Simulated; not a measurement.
**Hf2Cu: energies, forces and stress near the listed structure**

A set of self-consistent runs on Hf2Cu under further strains and shifts, swapped elements, distortions that keep the symmetry, to map its energy surface near the listed cell.

Program: an electronic-structure code. Level of theory: DFT PBE, scalar-relativistic, plane waves, PAW. These are calculated values, not measurements.

7 further runs of the same task are left out: 6 that didn't finish, 1 set aside as unsound or not needed.

### 1 The system as given

Symmetry: I4/mmm, No. 139, tetragonal system. The conventional cell has a = 3.170 Å, b = 3.170 Å, c = 11.133 Å, α = 90.00°, β = 90.00°, γ = 90.00°. Hf (site symmetry 4mm) has 4 Cu at 2.86 Å and 8 Hf at 3.01 to 3.17 Å as nearest neighbours. Cu (site symmetry 4/mmm) has 8 Hf at 2.86 Å and 4 Cu at 3.17 Å as nearest neighbours.

Coordinates:

```
CELL_PARAMETERS angstrom
-1.58475 1.58475 5.56665
1.58475 -1.58475 5.56665
1.58475 1.58475 -5.56665
ATOMIC_POSITIONS crystal
Hf 0.34000 0.34000 0.00000
Hf 0.66000 0.66000 0.00000
Cu 0.00000 0.00000 0.00000
```

The structure comes from the Crystallography Open Database.

### 2 Substitution of an element, cell strained: Hf → Pt, first probe

What differs from the listed cell: Pt takes all sites of Hf, and lengths are scaled by 0.903 as a first guess of the size; strain xx, yy, zz, yz, xz, xy = -2.9, -2.9, +0.1, +0.0, +0.0, +0.0 %; atoms moved by 0.06 Å root mean square, at most 0.07 Å.

input.yaml reads:

```yaml
crystal:
  lattice:
    - [-1.3893396197, 1.3893396197, 5.031029062]
    - [1.3893396197, -1.3893396197, 5.031029062]
    - [1.3893396197, 1.3893396197, -5.031029062]
  atoms:
    - { symbol: Pt, position: [0.3466004412, 0.3466004412, 0.0] }
    - { symbol: Pt, position: [0.6533995588, 0.6533995588, 0.0] }
    - { symbol: Cu, position: [0.0, 0.0, 0.0] }
basis:
  ecutwfc: 420
kpoints:
  mp_grid: { grid: [8, 8, 8] }
hamiltonian:
  xc: pbe
scf:
  occupations: { method: gaussian, width: 0.1 }
output:
  forces: true
  stress: true
  eigenvalues: true
```

Standard output (excerpt; [...] marks lines left out):

```text
[...]
SCF converged after 6 iterations
Free energy (F): -31670.976158 eV
[...]
E sigma→0 (E₀):  -31670.964458 eV
Entropy (-TS):   -0.023398 eV (-7.799 meV/atom)
Fermi energy:    23.432062 eV
[...]
--- Forces (eV/Å), atoms counted from 1 ---
  atom   1  Pt     0.00000000    -0.00000000    -0.94737318
  atom   2  Pt     0.00000000     0.00000000     0.94737318
  atom   3  Cu    -0.00000000     0.00000000     0.00000000
[...]
--- Stress (GPa, compression-positive) ---
       28.574853      -0.000000       0.000000
       -0.000000      28.574853       0.000000
        0.000000       0.000000      32.664035
  P = ⅓ Tr σ = 29.9379 GPa (299.379 kbar)
--- Band table (eV; the first three rows and the last of 59) ---
[...]
```

It took 2.7 s on 1 thread of an Arm CPU, shared host; peak memory 0.35 GiB.

### 3 One element swapped, cell strained: Hf → Pt

input.yaml, as its differences from that of step 2:

```diff
@@ -12,3 +12,3 @@
 kpoints:
-  mp_grid: { grid: [8, 8, 8] }
+  mp_grid: { grid: [20, 20, 20] }
 hamiltonian:
```

Standard output (excerpt; [...] marks lines left out):

```text
Warning: RAYON_NUM_THREADS=1 ignored (pool sized by the plan → 1); use --threads N
[...]
Pseudopotentials: kind: paw
Pseudopotential: Pt, paw, valence charge 18, recommended cutoff 420 eV (normal), Pt.paw
Pseudopotential: Cu, paw, valence charge 19, recommended cutoff 420 eV (normal), Cu.paw
Functional definition: PBE
[...]
Crystal: 3 atoms, lattice volume = 38.845 Å³
Basis set: ecut = 420 eV, 773 PW (Γ), FFT grids on a1+a3, a2+a3, a3, exchange–correlation on 40×40×80 points (8 copies of the dense FFT grid, shifted against one another)
Bands: 33, of which v1, the nominal top of the filled ones, is band 28 counted from 1 (27 counted from 0)
Symmetry: 16 space group operations
Space group: I4/mmm (ITA 139), of the structure as read, at distance tolerance 3.4e-5 Å
k-points: 641 of 8000
[...]
SCF iter   1: F=—  HF=-31670.980827 eV  |F-HF|=—  |Δ(HF+E_count)|=         —  Δρ=6.39e-3  dr2=1.06e-2  ethr=1.77e-3  ⟨swp⟩=5.2  Hψ=72773  notcnv=0
[...]
SCF iter   7: F=-31670.982394 eV  HF=-31670.982394 eV  |F-HF|=4.73e-8  |Δ(HF+E_count)|=   2.55e-9  Δρ=1.04e-5  dr2=6.33e-8  ethr=1.82e-10  ⟨swp⟩=6.1  Hψ=76411  notcnv=0
[...]
SCF converged after 7 iterations
Free energy (F): -31670.982394 eV
[...]
E sigma→0 (E₀):  -31670.971995 eV
Entropy (-TS):   -0.020798 eV (-6.933 meV/atom)
Fermi energy:    23.464007 eV
[...]
--- Forces (eV/Å), atoms counted from 1 ---
  atom   1  Pt     0.00000000    -0.00000000    -0.99818432
  atom   2  Pt     0.00000000    -0.00000000     0.99818432
  atom   3  Cu    -0.00000000     0.00000000     0.00000000
[...]
--- Stress (GPa, compression-positive) ---
       28.213761      -0.000000       0.000000
       -0.000000      28.213761      -0.000000
        0.000000       0.000000      33.666453
  P = ⅓ Tr σ = 30.0313 GPa (300.313 kbar)
--- Band table (eV; the first three rows and the last of 641) ---
[...]
```

Run time: 28 s. Hardware: 1 thread of an Arm CPU, shared host; peak memory 0.78 GiB.

### 4 A change within the space group

Against the listed cell: strain xx, yy, zz, yz, xz, xy = +0.1, +0.1, +1.6, +0.0, +0.0, +0.0 %; atoms moved by 0.03 Å root mean square, at most 0.04 Å.

input.yaml reads:

```yaml
crystal:
  lattice:
    - [-1.5864773775, 1.5864773775, 5.6562173985]
    - [1.5864773775, -1.5864773775, 5.6562173985]
    - [1.5864773775, 1.5864773775, -5.6562173985]
  atoms:
    - { symbol: Hf, position: [0.3433002206, 0.3433002206, 0.0] }
    - { symbol: Hf, position: [0.6566997794, 0.6566997794, 0.0] }
    - { symbol: Cu, position: [0.0, 0.0, 0.0] }
basis:
  ecutwfc: 420
kpoints:
  mp_grid: { grid: [16, 16, 16] }
hamiltonian:
  xc: pbe
scf:
  occupations: { method: gaussian, width: 0.1 }
output:
  forces: true
  stress: true
  eigenvalues: true
```

Standard output (excerpt; [...] marks lines left out):

```text
Warning: RAYON_NUM_THREADS=1 ignored (pool sized by the plan → 1); use --threads N
[...]
Pseudopotentials: kind: paw
Pseudopotential: Hf, paw, valence charge 26, recommended cutoff 420 eV (normal), Hf.paw
Pseudopotential: Cu, paw, valence charge 19, recommended cutoff 420 eV (normal), Cu.paw
Functional definition: PBE
[...]
Crystal: 3 atoms, lattice volume = 56.945 Å³
Basis set: ecut = 420 eV, 1127 PW (Γ), FFT grids on a1+a3, a2+a3, a3, exchange–correlation on 48×48×90 points (8 copies of the dense FFT grid, shifted against one another)
Bands: 43, of which v1, the nominal top of the filled ones, is band 36 counted from 1 (35 counted from 0)
Symmetry: 16 space group operations
Space group: I4/mmm (ITA 139), of the structure as read, at distance tolerance 3.8e-5 Å
k-points: 349 of 4096
[...]
SCF iter   1: F=—  HF=-38068.386540 eV  |F-HF|=—  |Δ(HF+E_count)|=         —  Δρ=5.72e-3  dr2=3.65e-2  ethr=1.77e-3  ⟨swp⟩=5.2  Hψ=46145  notcnv=0
[...]
SCF iter   8: F=-38068.382488 eV  HF=-38068.382488 eV  |F-HF|=2.18e-8  |Δ(HF+E_count)|=   3.72e-9  Δρ=8.60e-6  dr2=4.19e-8  ethr=1.41e-10  ⟨swp⟩=8.5  Hψ=76029  notcnv=0
[...]
SCF converged after 8 iterations
Free energy (F): -38068.382488 eV
[...]
E sigma→0 (E₀):  -38068.378609 eV
Entropy (-TS):   -0.007758 eV (-2.586 meV/atom)
Fermi energy:    19.083768 eV
[...]
--- Forces (eV/Å), atoms counted from 1 ---
  atom   1  Hf     0.00000000     0.00000000     0.01782797
  atom   2  Hf     0.00000000    -0.00000000    -0.01782797
  atom   3  Cu    -0.00000000     0.00000000     0.00000000
[...]
--- Stress (GPa, compression-positive) ---
       -0.304271      -0.000000       0.000000
       -0.000000      -0.304271       0.000000
        0.000000       0.000000      -1.275004
  P = ⅓ Tr σ = -0.6278 GPa (-6.278 kbar)
--- Band table (eV; the first three rows and the last of 349) ---
[...]
```

It took 37 s on 1 thread of an Arm CPU, shared host; peak memory 0.79 GiB.

### 5 A change within the space group

Against the listed cell: strain xx, yy, zz, yz, xz, xy = -1.0, -1.0, -10.0, +0.0, +0.0, +0.0 %; atoms moved by 0.25 Å root mean square, at most 0.31 Å.

input.yaml reads:

```yaml
crystal:
  lattice:
    - [-1.5692669925, 1.5692669925, 5.0112653295]
    - [1.5692669925, -1.5692669925, 5.0112653295]
    - [1.5692669925, 1.5692669925, -5.0112653295]
  atoms:
    - { symbol: Hf, position: [0.3675018384, 0.3675018384, 0.0] }
    - { symbol: Hf, position: [0.6324981616, 0.6324981616, 0.0] }
    - { symbol: Cu, position: [0.0, 0.0, 0.0] }
basis:
  ecutwfc: 420
kpoints:
  mp_grid: { grid: [16, 16, 16] }
hamiltonian:
  xc: pbe
scf:
  occupations: { method: gaussian, width: 0.1 }
output:
  forces: true
  stress: true
  eigenvalues: true
```

Standard output (excerpt; [...] marks lines left out):

```text
Warning: RAYON_NUM_THREADS=1 ignored (pool sized by the plan → 1); use --threads N
[...]
Pseudopotentials: kind: paw
Pseudopotential: Hf, paw, valence charge 26, recommended cutoff 420 eV (normal), Hf.paw
Pseudopotential: Cu, paw, valence charge 19, recommended cutoff 420 eV (normal), Cu.paw
Functional definition: PBE
[...]
Crystal: 3 atoms, lattice volume = 49.363 Å³
Basis set: ecut = 420 eV, 981 PW (Γ), FFT grids on a1+a3, a2+a3, a3, exchange–correlation on 48×48×80 points (8 copies of the dense FFT grid, shifted against one another)
Bands: 43, of which v1, the nominal top of the filled ones, is band 36 counted from 1 (35 counted from 0)
Symmetry: 16 space group operations
Space group: I4/mmm (ITA 139), of the structure as read, at distance tolerance 3.7e-5 Å
k-points: 349 of 4096
[...]
SCF iter   1: F=—  HF=-38066.755239 eV  |F-HF|=—  |Δ(HF+E_count)|=         —  Δρ=1.00e-2  dr2=5.72e-2  ethr=1.77e-3  ⟨swp⟩=5.4  Hψ=47101  notcnv=0  defer=52
[...]
SCF iter   9: F=-38066.741401 eV  HF=-38066.741401 eV  |F-HF|=4.15e-9  |Δ(HF+E_count)|=   3.18e-9  Δρ=3.17e-6  dr2=4.68e-9  ethr=5.11e-11  ⟨swp⟩=5.3  Hψ=60515  notcnv=0
[...]
SCF converged after 9 iterations
Free energy (F): -38066.741401 eV
[...]
E sigma→0 (E₀):  -38066.735751 eV
Entropy (-TS):   -0.011299 eV (-3.766 meV/atom)
Fermi energy:    22.414816 eV
[...]
--- Forces (eV/Å), atoms counted from 1 ---
  atom   1  Hf     0.00000000     0.00000000    -4.90513365
  atom   2  Hf     0.00000000     0.00000000     4.90513365
  atom   3  Cu     0.00000000     0.00000000     0.00000000
[...]
--- Stress (GPa, compression-positive) ---
       26.123802       0.000000      -0.000000
        0.000000      26.123802      -0.000000
       -0.000000      -0.000000      30.464279
  P = ⅓ Tr σ = 27.5706 GPa (275.706 kbar)
--- Band table (eV; the first three rows and the last of 349) ---
[...]
```

It took 40 s on 1 thread of an Arm CPU, shared host; peak memory 0.73 GiB.

### 6 A distortion of lower symmetry

What differs from the listed cell: strain xx, yy, zz, yz, xz, xy = +0.9, -1.2, -9.1, -0.5, +1.3, -1.7 %; atoms moved by 0.25 Å root mean square, at most 0.31 Å.

input.yaml reads:

```yaml
crystal:
  lattice:
    - [-1.5564480105, 1.566845295, 5.0310218505]
    - [1.6965049245, -1.618058475, 5.0854738605]
    - [1.5027883755, 1.56439884, -5.0456015505]
  atoms:
    - { symbol: Hf, position: [0.4355176946, 0.3621527167, 0.0874476699] }
    - { symbol: Hf, position: [0.5644823054, 0.6378472833, -0.0874476699] }
    - { symbol: Cu, position: [0.0, 0.0, 0.0] }
basis:
  ecutwfc: 420
kpoints:
  mp_grid: { grid: [12, 12, 16] }
hamiltonian:
  xc: pbe
scf:
  occupations: { method: gaussian, width: 0.1 }
output:
  forces: true
  stress: true
  eigenvalues: true
```

Standard output (excerpt; [...] marks lines left out):

```text
Warning: RAYON_NUM_THREADS=1 ignored (pool sized by the plan → 1); use --threads N
[...]
Pseudopotentials: kind: paw
Pseudopotential: Hf, paw, valence charge 26, recommended cutoff 420 eV (normal), Hf.paw
Pseudopotential: Cu, paw, valence charge 19, recommended cutoff 420 eV (normal), Cu.paw
Functional definition: PBE
[...]
Crystal: 3 atoms, lattice volume = 50.648 Å³
Basis set: ecut = 420 eV, 993 PW (Γ), FFT grids on a1+a3, a2+a3, a3, exchange–correlation on 48×48×80 points (8 copies of the dense FFT grid, shifted against one another)
Bands: 43, of which v1, the nominal top of the filled ones, is band 36 counted from 1 (35 counted from 0)
Symmetry: 2 space group operations
Space group: P-1 (ITA 2), of the structure as read, at distance tolerance 3.7e-5 Å
k-points: 1156 of 2304
[...]
SCF iter   1: F=—  HF=-38067.247369 eV  |F-HF|=—  |Δ(HF+E_count)|=         —  Δρ=8.40e-3  dr2=2.09e-2  ethr=1.77e-3  ⟨swp⟩=5.6  Hψ=190183  notcnv=0
[...]
the mixing steps aren't corrected for partly filled atomic shells, since the memory limit or a GPU had no room for it. The iterations and, of several solutions, the one reached can differ
[...]
SCF iter   9: F=-38067.244341 eV  HF=-38067.244341 eV  |F-HF|=3.78e-9  |Δ(HF+E_count)|=   3.02e-8  Δρ=4.36e-6  dr2=8.16e-9  ethr=5.12e-10  ⟨swp⟩=3.0  Hψ=101310  notcnv=0
[...]
SCF converged after 9 iterations
Free energy (F): -38067.244341 eV
[...]
E sigma→0 (E₀):  -38067.239024 eV
Entropy (-TS):   -0.010635 eV (-3.545 meV/atom)
Fermi energy:    21.698432 eV
[...]
--- Forces (eV/Å), atoms counted from 1 ---
  atom   1  Hf    -0.49615555    -2.12152616    -1.14776485
  atom   2  Hf     0.49615555     2.12152616     1.14776485
  atom   3  Cu     0.00000000     0.00000000     0.00000000
[...]
--- Stress (GPa, compression-positive) ---
       18.558756       2.017464      -2.121392
        2.017465      17.965024       0.695620
       -2.121392       0.695619      24.642689
  P = ⅓ Tr σ = 20.3888 GPa (203.888 kbar)
--- Band table (eV; the first three rows and the last of 1156) ---
[...]
```

It took 2.9 min on 1 thread of an Arm CPU, shared host; peak memory 1.2 GiB.

### 7 A distortion that keeps the symmetry

Against the listed cell: strain xx, yy, zz, yz, xz, xy = -0.2, -0.2, -9.2, +0.0, +0.0, +0.0 %; atoms moved by 0.10 Å root mean square, at most 0.12 Å.

input.yaml reads:

```yaml
crystal:
  lattice:
    - [-1.581675585, 1.581675585, 5.054852199]
    - [1.581675585, -1.581675585, 5.054852199]
    - [1.581675585, 1.581675585, -5.054852199]
  atoms:
    - { symbol: Hf, position: [0.3289992646, 0.3289992646, 0.0] }
    - { symbol: Hf, position: [0.6710007354, 0.6710007354, 0.0] }
    - { symbol: Cu, position: [0.0, 0.0, 0.0] }
basis:
  ecutwfc: 420
kpoints:
  mp_grid: { grid: [18, 18, 18] }
hamiltonian:
  xc: pbe
scf:
  occupations: { method: gaussian, width: 0.1 }
output:
  forces: true
  stress: true
  eigenvalues: true
  populations: true
```

Standard output (excerpt; [...] marks lines left out):

```text
Warning: RAYON_NUM_THREADS=1 ignored (pool sized by the plan → 1); use --threads N
[...]
Pseudopotentials: kind: paw
Pseudopotential: Hf, paw, valence charge 26, recommended cutoff 420 eV (normal), Hf.paw
Pseudopotential: Cu, paw, valence charge 19, recommended cutoff 420 eV (normal), Cu.paw
Functional definition: PBE
[...]
Crystal: 3 atoms, lattice volume = 50.583 Å³
Basis set: ecut = 420 eV, 1005 PW (Γ), FFT grids on a1+a3, a2+a3, a3, exchange–correlation on 48×48×80 points (8 copies of the dense FFT grid, shifted against one another)
Bands: 43, of which v1, the nominal top of the filled ones, is band 36 counted from 1 (35 counted from 0)
Symmetry: 16 space group operations
Space group: I4/mmm (ITA 139), of the structure as read, at distance tolerance 3.7e-5 Å
k-points: 480 of 5832
[...]
SCF iter   1: F=—  HF=-38067.427365 eV  |F-HF|=—  |Δ(HF+E_count)|=         —  Δρ=1.21e-2  dr2=1.35e-1  ethr=1.77e-3  ⟨swp⟩=5.6  Hψ=64874  notcnv=0  defer=10
[...]
SCF iter   9: F=-38067.406182 eV  HF=-38067.406182 eV  |F-HF|=4.79e-9  |Δ(HF+E_count)|=   1.17e-8  Δρ=3.82e-6  dr2=8.48e-9  ethr=1.41e-10  ⟨swp⟩=10.5  Hψ=93065  notcnv=0
[...]
SCF converged after 9 iterations
Free energy (F): -38067.406182 eV
[...]
E sigma→0 (E₀):  -38067.402831 eV
Entropy (-TS):   -0.006703 eV (-2.234 meV/atom)
Fermi energy:    21.720431 eV
[...]
--- Forces (eV/Å), atoms counted from 1 ---
  atom   1  Hf     0.00000000    -0.00000000     3.96020355
  atom   2  Hf    -0.00000000    -0.00000000    -3.96020355
  atom   3  Cu     0.00000000     0.00000000    -0.00000000
[...]
--- Stress (GPa, compression-positive) ---
       20.254327       0.000000       0.000000
        0.000000      20.254327      -0.000000
        0.000000      -0.000000      23.009776
  P = ⅓ Tr σ = 21.1728 GPa (211.728 kbar)
--- Band table (eV; the first three rows and the last of 480) ---
[...]
--- Löwdin populations: 3 sites ---
  site symbol       q [e]
     0     Hf     26.1162
     1     Hf     26.1162
     2     Cu     18.5305
  spilling = 0.003340 (of n_electrons = 71.000000)
```

Run time: 56 s. Hardware: 1 thread of an Arm CPU, shared host; peak memory 0.87 GiB.

Site by site:

```
atom  Löwdin electrons
 Hf1             26.12
 Hf2             26.12
 Cu3             18.53
```

The Löwdin counts miss 0.24 of the 71 electrons, which the atomic orbitals do not span, so they are no charges.

### 8 Results

| step | case | energy (meV/atom) | pressure (GPa) | largest force (eV/Å) | gap on the mesh (eV) |
| --- | --- | --- | --- | --- | --- |
| 3 | one element swapped, cell strained: Hf → Pt | n/a | 30.0 | 1.00 | 0.00 |
| 4 | a change within the space group | +0.0 | -0.6 | 0.02 | 0.00 |
| 5 | a change within the space group | +547.6 | 27.6 | 4.91 | 0.00 |
| 6 | a distortion of lower symmetry | +379.9* | 20.4 | 2.46 | 0.00 |
| 7 | a distortion that keeps the symmetry | +325.3* | 21.2 | 3.96 | 0.00 |

Energies are counted from step 4, with the smearing taken to zero; a star marks another k mesh, which can shift energies by itself, so starred rows don't rank against the others. Other atoms or functionals have another zero of energy (n/a). A gap of 0.00 means none on the mesh at this level.

What this shows: Among the distorted cells of the listed formula and level the largest force, 4.91 eV/Å, comes in step 5, shared by 2 atoms. The pressure is 27.6 GPa in the smallest cell and -0.6 GPa in the largest; between them shape and moved atoms count too. The distorted cells of the listed formula and level show no gap on the mesh. Spin-orbit coupling is left out for Hf, Pt.
